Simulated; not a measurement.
# SrCaHfSnO6: bonding charge in real space, part 2 of 3

For SrCaHfSnO6 at its listed geometry, this session asks how the density differs from that of free atoms, which states sit where, how charge passes between sublattices, how expansion changes the bonding charge and how the functional moves the density.

DFT PBE, scalar-relativistic, plane waves, PAW.

### Step 7. The cell at 106 % of its volume

Fractional coordinates and the k mesh are kept.

input.yaml reads:

```yaml
crystal:
  lattice:
    - [0.0, 4.1836104448, 4.1836104448]
    - [4.1836104448, 0.0, 4.1836104448]
    - [4.1836104448, 4.1836104448, 0.0]
  atoms:
    - { symbol: Sr, position: [0.75, 0.75, 0.75] }
    - { symbol: Ca, position: [0.25, 0.25, 0.25] }
    - { symbol: Hf, position: [0.0, 0.0, 0.0] }
    - { symbol: Sn, position: [0.5, 0.5, 0.5] }
    - { symbol: O, position: [0.74985887, 0.25014113, 0.25014113] }
    - { symbol: O, position: [0.25014113, 0.74985887, 0.74985887] }
    - { symbol: O, position: [0.74985887, 0.74985887, 0.25014113] }
    - { symbol: O, position: [0.25014113, 0.25014113, 0.74985887] }
    - { symbol: O, position: [0.25014113, 0.74985887, 0.25014113] }
    - { symbol: O, position: [0.74985887, 0.25014113, 0.74985887] }
basis:
  ecutwfc: 420
  fft_grid_basis: typed
kpoints:
  mp_grid: { grid: [6, 6, 6] }
hamiltonian:
  xc: pbe
  pseudopotentials: { kind: paw }
scf:
  occupations: { method: gaussian, width: 0.05 }
output:
  forces: true
  stress: true
  eigenvalues: true
  bader: true
  write_density: true
  volumetric_format: npy
  elf: true
```

Launch:

```sh
dft run input.yaml --threads 2 --pin off --max-ram 4096MiB --backend cpu --events-out ev --progress --plain --runs-dir out
```

Output:

```text
Warning: RAYON_NUM_THREADS=2 ignored (pool sized by the plan → 2); use --threads N
Engine: dft, aarch64-unknown-linux-gnu
Pseudopotentials: kind: paw
Pseudopotential: Sr, paw, valence charge 10, recommended cutoff 420 eV (normal), Sr.paw
Pseudopotential: Ca, paw, valence charge 10, recommended cutoff 420 eV (normal), Ca.paw
Pseudopotential: Hf, paw, valence charge 26, recommended cutoff 420 eV (normal), Hf.paw
Pseudopotential: Sn, paw, valence charge 14, recommended cutoff 420 eV (normal), Sn.paw
Pseudopotential: O, paw, valence charge 6, recommended cutoff 420 eV (normal), O.paw
Functional definition: PBE
  parameter kappa = 0.804
  parameter beta = 0.06672455060314922
  exchange = pbe_x(kappa = kappa, mu = beta*pi^2/3)
  correlation = pbe_c(beta = beta)
Crystal: 10 atoms, lattice volume = 146.448 Å³
Basis set: ecut = 420 eV, 2837 PW (Γ), exchange–correlation on 80×80×80 points (8 copies of the dense FFT grid, shifted against one another)
Bands: 58, of which v1, the nominal top of the filled ones, is band 48 counted from 1 (47 counted from 0)
Symmetry: 24 space group operations
Space group: F-43m (ITA 216), of the structure as read, at distance tolerance 5.3e-5 Å
k-points: 16 of 216 (time reversal used)
Non-local potential: Sr, projectors of the file, l = 0: 3, l = 1: 2, l = 2: 2
Non-local potential: Ca, projectors of the file, l = 0: 3, l = 1: 2, l = 2: 2
Non-local potential: Hf, projectors of the file, l = 0: 3, l = 1: 2, l = 2: 2, l = 3: 3
Non-local potential: Sn, projectors of the file, l = 0: 2, l = 1: 2, l = 2: 2, l = 3: 2
Non-local potential: O, projectors of the file, l = 0: 2, l = 1: 2, l = 2: 1
PAW form: soft (Blöchl's): semilocal exchange-correlation on the pseudo side does not see the compensation charge
PAW one-centre angular grid: Sr, 110 points (default); XC on 64 Gauss nodes
PAW one-centre angular grid: Ca, 110 points (default); XC on 64 Gauss nodes
PAW one-centre angular grid: Hf, 590 points (default); XC on 64 Gauss nodes
PAW one-centre angular grid: Sn, 590 points (default); XC on 64 Gauss nodes
PAW one-centre angular grid: O, 110 points (default); XC on 64 Gauss nodes
Initial density: superposition of atomic densities (neutral atoms: chi_scale 0, normalization atom), corrected by the library's trained network
Initial wavefunctions: pseudopotential atomic-orbital guess
Functional: x = pbe(κ = 0.804, μ = 0.2195149727645171), c = pbe(β = 0.06672455060314922)
SCF iter   1: F=—  HF=-30523.095365 eV  |F-HF|=—  |Δ(HF+E_count)|=         —  Δρ=1.41e-3  dr2=1.66e-3  ethr=1.77e-3  ⟨swp⟩=9.4  Hψ=4291  notcnv=0  defer=1
preconditioner: auto → Resta (q_TF=auto, 2.543 Å⁻¹)  ε∞=4.1  [insulator: Δε(μ)=3.126 eV  Ē_g=16.659 eV  σ=0.050 eV  W_gap=1.00  n_scr=50 (ndim 8)  ℏωp=29.1 eV  f_vac=0.016  D(μ)=0.00/eV (n_scr^D=0)  ε∞_Penn≈4.1]
SCF iter   2: F=—  HF=-30523.103712 eV  |F-HF|=—  |Δ(HF+E_count)|=   8.35e-3  Δρ=8.14e-4  dr2=8.48e-4  ethr=1.73e-6  ⟨swp⟩=3.1  Hψ=2324  notcnv=0  defer=3
SCF iter   3: F=—  HF=-30523.103842 eV  |F-HF|=—  |Δ(HF+E_count)|=   1.30e-4  Δρ=3.84e-4  dr2=1.09e-4  ethr=8.83e-7  ⟨swp⟩=2.0  Hψ=1422  notcnv=0  defer=3
SCF iter   4: F=—  HF=-30523.103897 eV  |F-HF|=—  |Δ(HF+E_count)|=   5.53e-5  Δρ=1.60e-4  dr2=3.16e-5  ethr=1.13e-7  ⟨swp⟩=2.0  Hψ=1182  notcnv=0  defer=3
SCF iter   5: F=—  HF=-30523.103978 eV  |F-HF|=—  |Δ(HF+E_count)|=   8.05e-5  Δρ=7.79e-5  dr2=8.38e-6  ethr=3.29e-8  ⟨swp⟩=2.0  Hψ=1541  notcnv=0  defer=3
SCF iter   6: F=—  HF=-30523.103979 eV  |F-HF|=—  |Δ(HF+E_count)|=   1.72e-6  Δρ=2.12e-5  dr2=1.20e-6  ethr=8.73e-9  ⟨swp⟩=2.1  Hψ=1612  notcnv=0  defer=3
SCF iter   7: F=—  HF=-30523.103979 eV  |F-HF|=—  |Δ(HF+E_count)|=   8.90e-8  Δρ=6.49e-6  dr2=1.08e-7  ethr=1.25e-9  ⟨swp⟩=2.0  Hψ=1337  notcnv=0  defer=3
SCF iter   8: F=-30523.103979 eV  HF=-30523.103979 eV  |F-HF|=3.75e-9  |Δ(HF+E_count)|=   1.77e-8  Δρ=1.82e-6  dr2=6.73e-9  ethr=1.04e-10  ⟨swp⟩=10.5  Hψ=3696  notcnv=0
SCF 1 converged in 8 iterations: F = -30523.103979 eV  dr2 = 6.73e-9
SCF converged after 8 iterations
Free energy (F): -30523.103979 eV
Harris-Foulkes:  -30523.103979 eV  (|F-HF|=3.75e-9)
Internal energy: -30523.103979 eV  (E = F + TS)
E sigma→0 (E₀):  -30523.103979 eV
Fermi energy:    10.436684 eV
--- Per-component energies (eV) ---
  E_band       = -419.237417
  E_kinetic    = 2173.310839
  E_local      = -11283.682653  (includes V_loc(G=0)·N_el)
  E_nonlocal   = -720.296098
  E_hartree    = 4967.306933
  E_xc         = -1432.389779
  E_vxc        = -1256.726816  (∫ρ·V_xc dr)
  E_paw        = -15575.266832  (= ΣΔE_a)
  E_vpaw       = 733.527460  (= ΣTr[D̂ρ^β])
  E_aug_tail   = 0.014631  (compensation charges beyond the density's cutoff)
  E_ewald      = -8652.101020
  E_smearing   = -0.000000  (= −TS)
  E_closure    = 0.000000  (closes the sum)
  Σ components = -30523.103979   (vs F -30523.103979, Δ=0.00e0)
--- Forces (eV/Å), atoms counted from 1 ---
  atom   1  Sr    -0.00000000     0.00000000    -0.00000000
  atom   2  Ca    -0.00000000     0.00000000    -0.00000000
  atom   3  Hf     0.00000000    -0.00000000     0.00000000
  atom   4  Sn     0.00000000    -0.00000000     0.00000000
  atom   5  O      0.03977026    -0.00000000    -0.00000000
  atom   6  O     -0.03977026     0.00000000     0.00000000
  atom   7  O     -0.00000000     0.00000000    -0.03977026
  atom   8  O      0.00000000    -0.00000000     0.03977026
  atom   9  O      0.00000000     0.03977026    -0.00000000
  atom  10  O     -0.00000000    -0.03977026     0.00000000
  max |Σ_I F_I| component: 1.85e-17 eV/Å
--- Stress (GPa, compression-positive) ---
       -7.577104       0.000000      -0.000000
       -0.000000      -7.577104       0.000000
       -0.000000       0.000000      -7.577104
  P = ⅓ Tr σ = -7.5771 GPa (-75.771 kbar)
--- Band table (eV; the first three rows and the last of 16) ---
  k-point 0: bands = ["-51.3290", "-31.3224", "-24.5240", "-20.1461", "-20.1461", "-20.1461", "-12.2675", "-12.2675", "-12.2675", "-11.3112", "-11.3112", "-10.8418", "-10.8418", "-10.8418", "-8.3993", "-7.1193", "-7.1193", "-7.1193", "-6.6561", "-6.6561", "-6.5347", "-6.5347", "-6.5347", "-1.1781", "-1.1713", "-1.1713", "-1.1713", "-1.1639", "-1.1639", "-1.1639", "1.9989", "5.4805", "5.4805", "5.4805", "5.8499", "5.8499", "5.8499", "6.4264", "6.4264", "7.9620", "7.9620", "7.9620", "8.1866", "8.1866", "8.1866", "8.8692", "8.8692", "8.8692", "12.0033", "13.3934", "13.3934", "13.5167", "13.5167", "13.5167", "14.2322", "14.2322", "14.2322", "14.5435"]
  k-point 1: bands = ["-51.3290", "-31.3224", "-24.5239", "-20.1463", "-20.1462", "-20.1462", "-12.2707", "-12.2682", "-12.2682", "-11.3075", "-11.3075", "-10.8419", "-10.8418", "-10.8418", "-8.3436", "-7.2682", "-7.2414", "-7.2414", "-6.6192", "-6.6192", "-6.4408", "-6.4335", "-6.4335", "-1.1780", "-1.1717", "-1.1714", "-1.1714", "-1.1713", "-1.1609", "-1.1609", "2.2073", "5.2230", "5.2230", "5.2427", "5.8586", "5.9086", "5.9086", "6.7239", "6.7239", "7.7561", "7.7666", "7.7666", "8.0166", "8.2253", "8.2253", "8.7093", "8.7093", "8.8023", "12.4776", "13.5160", "13.5160", "13.5982", "13.7243", "13.7243", "14.3779", "14.4143", "14.4143", "14.7812"]
  k-point 2: bands = ["-51.3290", "-31.3223", "-24.5238", "-20.1465", "-20.1463", "-20.1463", "-12.2768", "-12.2695", "-12.2695", "-11.3001", "-11.3001", "-10.8420", "-10.8418", "-10.8418", "-8.1881", "-7.5571", "-7.4055", "-7.4055", "-6.6007", "-6.6007", "-6.3042", "-6.2554", "-6.2554", "-1.1858", "-1.1779", "-1.1716", "-1.1716", "-1.1712", "-1.1547", "-1.1547", "2.7277", "4.7096", "4.8786", "4.8786", "5.9205", "6.1096", "6.1096", "6.9565", "7.0513", "7.0513", "7.4493", "7.4493", "8.1705", "8.2738", "8.2738", "8.4093", "8.4093", "8.6245", "13.3726", "13.6734", "13.6734", "13.8169", "14.2451", "14.2451", "14.5384", "14.7233", "14.7233", "15.3253"]
  k-point 15: bands = ["-51.3290", "-31.3223", "-24.5237", "-20.1468", "-20.1465", "-20.1459", "-12.2811", "-12.2745", "-12.2716", "-11.3187", "-11.3032", "-10.8426", "-10.8417", "-10.8413", "-8.1739", "-7.6307", "-7.3353", "-7.1269", "-6.8995", "-6.5951", "-6.2905", "-6.2428", "-6.2040", "-1.1778", "-1.1720", "-1.1717", "-1.1717", "-1.1691", "-1.1664", "-1.1654", "2.4520", "4.8171", "5.4282", "5.7155", "5.8699", "6.2350", "6.3793", "6.7367", "6.9544", "7.0302", "7.2700", "7.4396", "7.4429", "7.5379", "7.7954", "7.8673", "8.0991", "8.6219", "13.1694", "14.1010", "14.3127", "14.3567", "14.6218", "14.6233", "14.7500", "15.1128", "15.1149", "15.5350"]
--- Bader charges: 10 sites ---
  site symbol  charge [e]  shift [e]
     0     Sr      1.6210     0.0000
     1     Ca      1.6375     0.0000
     2     Hf      2.5973     0.0058
     3     Sn      2.4237     0.0138
     4      O     -1.3799     0.0033
     5      O     -1.3799     0.0033
     6      O     -1.3799     0.0033
     7      O     -1.3799     0.0033
     8      O     -1.3799     0.0033
     9      O     -1.3799     0.0033
  estimated error of the sums over rays = 7.9e-4 e
```

Run time: 73 s. Hardware: 2 threads of Arm Neoverse N1, shared host; peak memory 0.5 GiB.

Deformation density at this volume.

Deformation density in a lattice plane of the grid's cell (edges 5.92 and 5.92 Å, at 0.250 of the third edge), which holds Ca and O.

Values in 10⁻³ e/Å³, 12 rows by 12 columns:
```
-44.10  45.67  81.68  50.54  -3.70 -27.03  -5.15  48.35  80.69  48.25 -41 -86.98
-44.10  98.39 173.50 146.61  67.34 -11.51 -13.69  67.25 147.50 168.13  98.69 -41.00
-35.37  48.25 168.13 -38.45 103.98  38.87 -37.23  38.87 103.98 -38.45 168.13  48.25
-11  -8.54  81.77 146.61 115.05  86.09 -45.39 -42.56  85.58 103.98 147.50  80.69
 -3.26 -26.63  -1.74  50.54  67.66  36.80 -45.39 -86.95 -42.56  38.87  67.25  48.35
-16.71 -29.13 -29.13 -16.71  -5.15 -13.69 -37.23 -45.39 -45.39 -37.23 -13.69  -5.15
-29.23 -11.83   1.16 -10.31 -28.31 -27.54 -13.69  36.80  86.09  38.87 -11.51 -27.03
-29.23   1.78   0.42  -3.35   0.74 -28.31  -5.15  67.66 115.05 103.98  67.34  -3.70
-16.71 -10.31  -3.35 -94.60  -3.35 -10.31 -16.71  50.54 146.61 -38.45 146.61  50.54
 -3.26 -28.20   0.10  -3.35   0.42   1.16 -29.13  -1.74  81.77 168.13 173.50  81.68
-11 -27.17 -28.20 -10.31   1.78 -11.83 -29.13 -26.63  -8.54  48.25  98.39  45.67
-35.37 -11  -3.26 -16.71 -29.23 -29.23 -16.71  -3.26 -11 -35.37 -44.10 -44.10
```
Columns run along the first of these edges and rows up along the second, over one cell in 12 and 12 even steps from the bottom left corner. Atoms in the plane (fractional): Ca at (0.25, 0.25), O at (0.75, 0.25), O at (0.25, 0.75), O at (0.75, 0.75).

Where does charge go when the atoms form this crystal?

- O–Sn (2.09 Å): Δρ is +0.02 e/Å³ at the midpoint, with little build-up between the atoms.
- Hf–O (2.09 Å): Δρ is +0.04 e/Å³ at the midpoint.
- Ca–O (2.96 Å): Δρ is −0.02 e/Å³ at the midpoint: little charge gathers at the midpoint.
- The rearranged charge, half the integral of |Δρ|, is about 0.30 e an atom.
- Bader charges: Sr +1.62, Ca +1.64, Hf +2.60, Sn +2.42 and O −1.38 e.

[end of part 2 of 3]
